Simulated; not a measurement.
# Fe2B (I4/mcm): equation of state, part 3 of 4

Aim: the bulk modulus of Fe2B (I4/mcm) from energies at several volumes around the relaxed one, with shape and atoms relaxed at each.

DFT r²SCAN, scalar-relativistic, plane waves, PAW.

### Step 4. Volume × 0.960

The COD entry's cell or inner coordinates are ideal or old and differ from later refinements, so a difference from it is no clean test against experiment.

File input.yaml:

```yaml
crystal:
  lattice:
    - [-2.5124833616, 2.5124833616, 2.0873872711]
    - [2.5124833616, -2.5124833616, 2.0873872711]
    - [2.5124833616, 2.5124833616, -2.0873872711]
  atoms:
    - { symbol: Fe, position: [0.1673438675, 0.6673438675, 0.834687735], spin: 2.65 }
    - { symbol: Fe, position: [0.3326561325, 0.1673438675, 0.5], spin: 2.65 }
    - { symbol: Fe, position: [0.8326561325, 0.3326561325, 0.165312265], spin: 2.65 }
    - { symbol: Fe, position: [0.6673438675, 0.8326561325, 0.5], spin: 2.65 }
    - { symbol: B, position: [0.75, 0.75, 0.0] }
    - { symbol: B, position: [0.25, 0.25, 0.0] }
basis:
  ecutwfc: 500
  ecutrho_ratio: 4
kpoints:
  mp_grid: { grid: [12, 12, 12] }
hamiltonian:
  xc: r2scan
scf:
  occupations: { method: gaussian, width: 0.05 }
output:
  forces: true
  stress: true
  eigenvalues: true
  populations: true
magnetization:
  spin_polarized: true
relax:
  f_tol: 0.01
  max_steps: 40
  cell: { stress_tol: 0.1, fix: [volume] }
```

On the command line:

```sh
$ dft run input.yaml --threads 4 --pin off --max-ram 10240MiB --backend cpu --events-out ev --progress --plain --runs-dir out
```

The log of the run:

```text
Warning: RAYON_NUM_THREADS=4 ignored (pool sized by the plan → 4); use --threads N
Engine: dft, x86_64-unknown-linux-gnu
Pseudopotentials: kind: paw
Pseudopotential: Fe, paw, valence charge 16, recommended cutoff 500 eV (meta_gga), Fe.paw
Pseudopotential: B, paw, valence charge 3, recommended cutoff 500 eV (meta_gga), B.paw
Functional definition: r2SCAN
  parameter k0 = 0.174
  parameter k1 = 0.065
  parameter a1 = 4.9479
  exchange = r2scan_x(k0 = k0, k1 = k1, a1 = a1)
  correlation = r2scan_c
Crystal: 6 atoms, lattice volume = 52.707 Å³
Basis set: ecut = 500 eV, 1319 PW (Γ), exchange–correlation on 128×128×128 points (64 copies of the dense FFT grid, shifted against one another)
Bands: 49, of which v1, the nominal top of the filled ones, is band 35 counted from 1 (34 counted from 0)
Symmetry: 16 space group operations
Space group: I4/mcm (ITA 140), of the structure as read, at distance tolerance 3.7e-5 Å
Magnetic group: BNS 140.541 (UNI 1201), of the structure as read, at distance tolerance 3.7e-5 Å
k-points: 163 of 1728
Non-local potential: Fe, projectors of the file, l = 0: 3, l = 1: 2, l = 2: 3, l = 3: 1
Non-local potential: B, projectors of the file, l = 0: 2, l = 1: 2, l = 2: 1
PAW form: soft (Blöchl's): semilocal exchange-correlation on the pseudo side does not see the compensation charge
PAW frozen core: Fe, regenerated for the run's functional (the file was generated under x = pbe(κ = 0.804, μ = 0.2195149727645171), c = pbe(β = 0.06672455060314922))
PAW frozen core: B, regenerated for the run's functional (the file was generated under x = pbe(κ = 0.804, μ = 0.2195149727645171), c = pbe(β = 0.06672455060314922))
PAW one-centre angular grid: Fe, 590 points (default); XC on 160 Gauss nodes
PAW one-centre angular grid: B, 302 points (default); XC on 160 Gauss nodes
Initial density: superposition of atomic densities (chi_scale 0.1, normalization cell)
Starting moments: Σ|m| = 10.6 μB on 4 of 6 sites
Initial wavefunctions: pseudopotential atomic-orbital guess
Functional: x = r2scan, c = r2scan; τ floored in thin density (d = 2e-4 eV/Å³)
SCF iter   1: F=—  HF=-18258.513392 eV  |F-HF|=—  |Δ(HF+E_count)|=         —  Δρ=1.02e-1 (↑6.29e-2 ↓1.02e-1)  dr2=1.19e1  dr2_τ=1.47e-1  dr2_m=2.83e-1  M=9.502 μB ∫|m|=10.219 μB  β_m=1.00  ethr=3.10e-3  ⟨swp⟩=5.6  Hψ=53966  notcnv=0  defer=27
Mixer restart at iter 1: flushing history
preconditioner: auto → Kerker (q_TF=auto, 2.860 Å⁻¹)  [metal: Δε(μ)=0.005 eV  Ē_g=9.504 eV  σ=0.050 eV  W_gap=0.06  n_scr=16 (ndim 8)  ℏωp=31.5 eV  f_vac=0.000  D(μ)=2.28/eV (n_scr^D=16)]
spin=Collinear: Kerker preconditioning applied to the charge; magnetization (m = ρ↑ − ρ↓) channel mixes plain (no charge-response kernel on spin).
SCF iter   2: F=—  HF=-18255.631550 eV  |F-HF|=—  |Δ(HF+E_count)|=    2.88e0  Δρ=4.34e-2 (↑1.73e-2 ↓4.34e-2)  dr2=1.88e0  dr2_τ=3.12e-2  dr2_m=1.28e-1  M=9.469 μB ∫|m|=10.677 μB  β_m=1.00  ethr=3.10e-3  ⟨swp⟩=3.7  Hψ=34035  notcnv=0  defer=1405  κ⁻¹=1.0e0(r=1)
SCF iter   3: F=—  HF=-18256.160871 eV  |F-HF|=—  |Δ(HF+E_count)|=   5.29e-1  Δρ=1.24e-2 (↑9.91e-3 ↓1.24e-2)  dr2=1.12e-1  dr2_τ=3.80e-3  dr2_m=4.06e-3  M=9.393 μB ∫|m|=10.832 μB  β_m=1.00  ethr=2.68e-3  ⟨swp⟩=2.0  Hψ=20502  notcnv=0  defer=1412  κ⁻¹=4.4e-2(r=2)
SCF iter   4: F=—  HF=-18256.708052 eV  |F-HF|=—  |Δ(HF+E_count)|=         —  Δρ=1.32e-2 (↑8.01e-3 ↓1.32e-2)  dr2=1.08e-1  dr2_τ=2.71e-3  dr2_m=5.19e-3  M=9.256 μB ∫|m|=10.705 μB  β_m=1.00  ethr=1.61e-4  ⟨swp⟩=3.4  Hψ=30760  notcnv=0  defer=1414
Mixer restart at iter 4: flushing history
SCF iter   5: F=—  HF=-18257.350822 eV  |F-HF|=—  |Δ(HF+E_count)|=   6.43e-1  Δρ=9.37e-3 (↑5.60e-3 ↓9.37e-3)  dr2=6.14e-2  dr2_τ=1.48e-3  dr2_m=2.66e-3  M=9.186 μB ∫|m|=10.631 μB  β_m=1.00  ethr=1.55e-4  ⟨swp⟩=3.4  Hψ=28973  notcnv=0  defer=1423  κ⁻¹=1.0e0(r=1)
SCF iter   6: F=—  HF=-18258.067628 eV  |F-HF|=—  |Δ(HF+E_count)|=   7.17e-1  Δρ=3.62e-3 (↑3.62e-3 ↓3.20e-3)  dr2=2.15e-2  dr2_τ=9.60e-5  dr2_m=7.09e-5  M=9.041 μB ∫|m|=10.477 μB  β_m=1.00  ethr=8.77e-5  ⟨swp⟩=3.1  Hψ=33739  notcnv=0  defer=1433  κ⁻¹=3.9e-2(r=2)
SCF iter   7: F=—  HF=-18258.072749 eV  |F-HF|=—  |Δ(HF+E_count)|=   5.12e-3  Δρ=3.20e-3 (↑3.20e-3 ↓2.83e-3)  dr2=1.69e-2  dr2_τ=8.96e-5  dr2_m=8.41e-5  M=9.014 μB ∫|m|=10.450 μB  β_m=1.00  ethr=3.07e-5  ⟨swp⟩=2.0  Hψ=21180  notcnv=0  defer=1446  κ⁻¹=5.5e-3(r=3)
SCF iter   8: F=—  HF=-18258.029564 eV  |F-HF|=—  |Δ(HF+E_count)|=   4.32e-2  Δρ=1.80e-3 (↑1.80e-3 ↓1.50e-3)  dr2=1.69e-3  dr2_τ=4.17e-5  dr2_m=3.51e-5  M=8.955 μB ∫|m|=10.396 μB  β_m=1.00  ethr=2.41e-5  ⟨swp⟩=2.0  Hψ=27819  notcnv=0  defer=1446  κ⁻¹=1.7e-3(r=4)
SCF iter   9: F=—  HF=-18258.071186 eV  |F-HF|=—  |Δ(HF+E_count)|=   4.16e-2  Δρ=1.10e-3 (↑1.10e-3 ↓6.82e-4)  dr2=8.45e-4  dr2_τ=5.35e-6  dr2_m=2.43e-5  M=8.983 μB ∫|m|=10.423 μB  β_m=1.00  ethr=2.41e-6  ⟨swp⟩=2.4  Hψ=31381  notcnv=0  defer=1438  κ⁻¹=7.2e-4(r=5)
SCF iter  10: F=—  HF=-18258.071808 eV  |F-HF|=—  |Δ(HF+E_count)|=   6.22e-4  Δρ=6.82e-4 (↑6.82e-4 ↓4.37e-4)  dr2=3.45e-4  dr2_τ=2.22e-6  dr2_m=1.27e-5  M=8.991 μB ∫|m|=10.428 μB  β_m=1.00  ethr=1.21e-6  ⟨swp⟩=2.6  Hψ=25066  notcnv=0  defer=1438  κ⁻¹=2.6e-4(r=6)
SCF iter  11: F=—  HF=-18258.072038 eV  |F-HF|=—  |Δ(HF+E_count)|=   2.30e-4  Δρ=2.40e-4 (↑2.40e-4 ↓2.02e-4)  dr2=7.02e-5  dr2_τ=3.07e-7  dr2_m=2.00e-6  M=8.992 μB ∫|m|=10.427 μB  β_m=1.00  ethr=4.94e-7  ⟨swp⟩=1.9  Hψ=20713  notcnv=0  defer=1438  κ⁻¹=6.0e-5(r=7)
SCF iter  12: F=—  HF=-18258.072018 eV  |F-HF|=—  |Δ(HF+E_count)|=   2.01e-5  Δρ=1.05e-4 (↑8.49e-5 ↓1.05e-4)  dr2=1.65e-5  dr2_τ=5.72e-8  dr2_m=2.69e-7  M=8.991 μB ∫|m|=10.426 μB  β_m=1.00  ethr=1.00e-7  ⟨swp⟩=1.5  Hψ=18471  notcnv=0  defer=1438  κ⁻¹=2.8e-5(r=8)
SCF iter  13: F=—  HF=-18258.072039 eV  |F-HF|=—  |Δ(HF+E_count)|=   2.11e-5  Δρ=3.56e-5 (↑3.56e-5 ↓3.05e-5)  dr2=1.02e-6  dr2_τ=1.96e-8  dr2_m=4.37e-8  M=8.989 μB ∫|m|=10.425 μB  β_m=1.00  ethr=2.36e-8  ⟨swp⟩=2.0  Hψ=21994  notcnv=0  defer=1438  κ⁻¹=9.7e-6(r=8)
SCF iter  14: F=—  HF=-18258.072042 eV  |F-HF|=—  |Δ(HF+E_count)|=   2.81e-6  Δρ=1.73e-5 (↑1.73e-5 ↓1.57e-5)  dr2=2.67e-7  dr2_τ=5.05e-9  dr2_m=4.90e-9  M=8.989 μB ∫|m|=10.425 μB  β_m=1.00  ethr=1.45e-9  ⟨swp⟩=2.2  Hψ=23569  notcnv=0  defer=1438  κ⁻¹=4.0e-6(r=8)
SCF iter  15: F=—  HF=-18258.072042 eV  |F-HF|=—  |Δ(HF+E_count)|=   1.90e-7  Δρ=1.20e-5 (↑6.46e-6 ↓1.20e-5)  dr2=1.01e-7  dr2_τ=1.38e-9  dr2_m=7.31e-9  M=8.989 μB ∫|m|=10.424 μB  β_m=1.00  ethr=3.81e-10  ⟨swp⟩=2.0  Hψ=24668  notcnv=0  defer=1438  κ⁻¹=9.1e-7(r=8)
SCF iter  16: F=—  HF=-18258.072042 eV  |F-HF|=—  |Δ(HF+E_count)|=   1.49e-7  Δρ=5.45e-6 (↑4.50e-6 ↓5.45e-6)  dr2=2.18e-8  dr2_τ=2.67e-10  dr2_m=2.48e-9  M=8.989 μB ∫|m|=10.424 μB  β_m=1.00  ethr=1.45e-10  ⟨swp⟩=2.5  Hψ=27779  notcnv=0  defer=1438  κ⁻¹=5.5e-6(r=8)
SCF iter  17: F=—  HF=-18258.072042 eV  |F-HF|=—  |Δ(HF+E_count)|=   9.28e-8  Δρ=3.20e-6 (↑3.12e-6 ↓3.20e-6)  dr2=4.12e-9  dr2_τ=1.82e-10  dr2_m=7.58e-10  M=8.989 μB ∫|m|=10.424 μB  β_m=1.00  ethr=3.11e-11  ⟨swp⟩=2.0  Hψ=24796  notcnv=0  defer=1438  κ⁻¹=2.7e-6(r=8)
SCF iter  18: F=-18258.072042 eV  HF=-18258.072042 eV  |F-HF|=9.09e-11  |Δ(HF+E_count)|=   1.10e-8  Δρ=3.11e-6 (↑1.92e-6 ↓3.11e-6)  dr2=8.01e-9  dr2_τ=1.31e-10  dr2_m=4.35e-10  M=8.989 μB ∫|m|=10.424 μB  ethr=5.88e-12  ⟨swp⟩=7.8  Hψ=67939  notcnv=0
SCF 1 converged in 18 iterations: F = -18258.072042 eV  dr2 = 8.01e-9
relax step   1: F+E_penalty+E_count = -18258.07204196 eV  Δ(F+E_penalty+E_count) = +0.000e0 eV  max|allowed force component| = 2.894e-2 eV/Å  Δτ_max = 0.0000 Å  P = +10.261 GPa  Ω = 52.707 Å³  fix = [volume]  reactions: volume +10.261 GPa  (18 SCF iters, dr2 threshold 1.00e-7 eV, accepted)
[... 14 lines left out ...]
relax step   2: F+E_penalty+E_count = -18258.07219575 eV  Δ(F+E_penalty+E_count) = -1.538e-4 eV  max|allowed force component| = 1.667e-2 eV/Å  Δτ_max = 0.0010 Å  P = +10.227 GPa  Ω = 52.707 Å³  energy of the carried Pulay correction = +1.686e-16 eV  fix = [volume]  reactions: volume +10.227 GPa  (7 SCF iters, dr2 threshold 8.49e-8 eV, accepted)
[... 12 lines left out ...]
relax step   3: F+E_penalty+E_count = -18258.07226776 eV  Δ(F+E_penalty+E_count) = -7.201e-5 eV  max|allowed force component| = 5.192e-4 eV/Å  Δτ_max = 0.0013 Å  P = +10.182 GPa  Ω = 52.707 Å³  energy of the carried Pulay correction = +2.551e-15 eV  fix = [volume]  reactions: volume +10.182 GPa  (8 SCF iters, dr2 threshold 1.74e-8 eV, accepted)
[... 16 lines left out ...]
relax step   4: F+E_penalty+E_count = -18258.07226720 eV  Δ(F+E_penalty+E_count) = +5.670e-7 eV  max|allowed force component| = 5.637e-4 eV/Å  Δτ_max = 0.0000 Å  P = +10.182 GPa  Ω = 52.707 Å³  fix = [volume]  reactions: volume +10.182 GPa  stress off target by 1.90e-3 GPa on what of the cell is left free  SCF on the basis re-selected at this cell (its energy is not comparable with the rows above)  (11 SCF iters)
basis re-selected at this cell: Δ(F+E_penalty+E_count) = +5.670e-7 eV, ΔP = +0.000 GPa vs the last step (what re-selecting the basis moved, of the pressure what is left beyond the Pulay correction that the steps carried, after the strain that the cell walked since its last selection, with what the two solves' SCF thresholds leave and, on support functions, any second-order correction that the steps lacked; it is no measure of the basis error at this ecutwfc). This SCF's stress stands 1.90e-3 GPa from its target on what of the cell is left free (relax.cell.stress_tol is 1.00e-1 GPa) and its largest allowed force component is 5.64e-4 eV/Å (relax.f_tol is 1.00e-2 eV/Å): within both
SCF converged after 11 iterations
Stability not checked: this state was not tested for a lower state beside it, because the mixer in use, unlike msr1, does not test its closes by its own steps (another_mixer; see scf.mixing.algorithm and scf.lower_state_search)
Magnetization: 8.9854 μB (39.4927 up, 30.5073 down)
Absolute magnetization: 10.4240 μB (∫|ρ↑−ρ↓|, with the PAW one-centre terms)
Spin contamination: 0.3251 ħ² per cell (⟨S²⟩ above its minimum at these occupations)
Per-site moments (μB) at R_I (Å): [(2.3645588429031967, 0.8841721986134632), (2.364558842903197, 0.8841721986134634), (2.3645588429031963, 0.8841721986134632), (2.364558842903197, 0.8841721986134634), (-0.1664843807538054, 0.8603504282024742), (-0.16648438075380512, 0.8603504282024742)]
Free energy (F): -18258.072267 eV
Harris-Foulkes:  -18258.072267 eV  (|F-HF|=0.00e0)
Internal energy: -18258.067977 eV  (E = F + TS)
E sigma→0 (E₀):  -18258.070122 eV
Entropy (-TS):   -0.004290 eV (-0.715 meV/atom)
Fermi energy:    19.428076 eV
--- Per-component energies (eV) ---
  E_band       = -842.229904
  E_kinetic    = 1508.150122
  E_local      = -8581.370694  (includes V_loc(G=0)·N_el)
  E_nonlocal   = 900.592605
  E_hartree    = 3660.023298
  E_xc         = -521.957922
  E_vxc        = -764.454972  (∫ρ·V_xc dr)
  E_paw        = -5668.117395  (= ΣΔE_a)
  E_vpaw       = -1278.064591  (= ΣTr[D̂ρ^β])
  E_aug_tail   = 0.001120  (compensation charges beyond the density's cutoff)
  E_vtau       = 52.870075  (kinetic-family band-sum trace: ∫τ·v_τ [+ j·A + Jᵃ·Aᵃ] dr)
  E_ewald      = -9554.194328
  E_core_change = -1.194784  (= ΣΔE_core)
  E_smearing   = -0.004290  (= −TS)
  E_closure    = 0.000000  (closes the sum)
  Σ components = -18258.072267   (vs F -18258.072267, Δ=0.00e0)
--- Forces (eV/Å), atoms counted from 1 ---
  atom   1  Fe    -0.00056374    -0.00056374     0.00000000
  atom   2  Fe    -0.00056374     0.00056374    -0.00000000
  atom   3  Fe     0.00056374     0.00056374     0.00000000
  atom   4  Fe     0.00056374    -0.00056374     0.00000000
  atom   5  B      0.00000000    -0.00000000     0.00000000
  atom   6  B     -0.00000000    -0.00000000     0.00000000
  max |Σ_I F_I| component: 9.71e-17 eV/Å
--- Stress (GPa, compression-positive) ---
       10.181530       0.000000       0.000000
        0.000000      10.181530       0.000000
        0.000000      -0.000000      10.184376
  P = ⅓ Tr σ = 10.1825 GPa (101.825 kbar)
--- Band table (eV; the first three rows and the last of 326) ---
  k-point 0 ↑: bands = ["-73.0021", "-72.9529", "-72.9064", "-72.9064", "-37.7838", "-37.7838", "-37.7566", "-37.7566", "-37.7433", "-37.7253", "-37.6697", "-37.6610", "-37.5632", "-37.4547", "-37.4233", "-37.4233", "6.1554", "11.8300", "13.6068", "13.7205", "14.0024", "14.0024", "14.5219", "14.7456", "14.7456", "14.9883", "14.9883", "15.2644", "16.0619", "16.1574", "16.5671", "16.7126", "16.7126", "16.9667", "17.6086", "17.6086", "18.0365", "19.1663", "20.5091", "20.5091", "22.3350", "22.3350", "23.5609", "23.7827", "24.6537", "28.3153", "28.4978", "28.4978", "28.7463"]
[... 3 lines left out ...]
--- Relaxed structure (3 steps of the walk, 3 accepted, 1 SCFs on fresh bases) ---
  F+E_penalty+E_count = -18258.07226720 eV   max|allowed force component| = 5.637e-4 eV/Å   (the final SCF, on the basis selected at the relaxed cell)
  cell:  # Å, volume = 52.7071 Å³
    - [-2.513500619845322, 2.513500619845322, 2.0856980077635736]
    - [2.513500619845322, -2.513500619845322, 2.0856980077635736]
    - [2.513500619845322, 2.513500619845322, -2.0856980077635736]
  atoms:
    - { symbol: Fe, position: [0.16702249783829756, 0.6670224978382975, 0.8340449956765951] }
    - { symbol: Fe, position: [0.3329775021617024, 0.16702249783829756, 0.5] }
    - { symbol: Fe, position: [0.8329775021617025, 0.3329775021617024, 0.16595500432340493] }
    - { symbol: Fe, position: [0.6670224978382975, 0.8329775021617025, 0.5] }
    - { symbol: B, position: [0.75, 0.75, -7.192101840063267e-21] }
    - { symbol: B, position: [0.25, 0.25, -7.192101840063275e-21] }
--- Löwdin populations: 6 sites ---
  site symbol       q [e]    m [muB]
     0     Fe     15.4348     2.4223
     1     Fe     15.4348     2.4223
     2     Fe     15.4348     2.4223
     3     Fe     15.4348     2.4223
     4      B      3.8135    -0.2605
     5      B      3.8135    -0.2605
  spilling = 0.009055 (of n_electrons = 70.000000)
```

It took 4.6 min on 4 threads of Intel Xeon at 2.50GHz (Skylake/Cascade Lake), shared host; peak memory 1.2 GiB.

The steps of the relaxation:

```
step  energy from step 1 (meV/atom)  largest force component (eV/Å)  pressure (GPa)  volume (Å³/atom)
   1                            0.0                           0.029           10.26             8.785
   2                            0.0                           0.017           10.23             8.785
   3                            0.0                           0.001           10.18             8.785
   4                            0.0                           0.001           10.18             8.785
```

Step 1 is the start. Step 4 repeats the geometry before it on a plane-wave basis chosen anew for the final cell, which leaves the energy as it was.

Result: volume 8.785 Å³/atom, pressure 10.18 GPa, no gap, moments in the atoms' spheres Fe 2.36; B -0.17 μB.

(Part 3 of 4 ends here.)
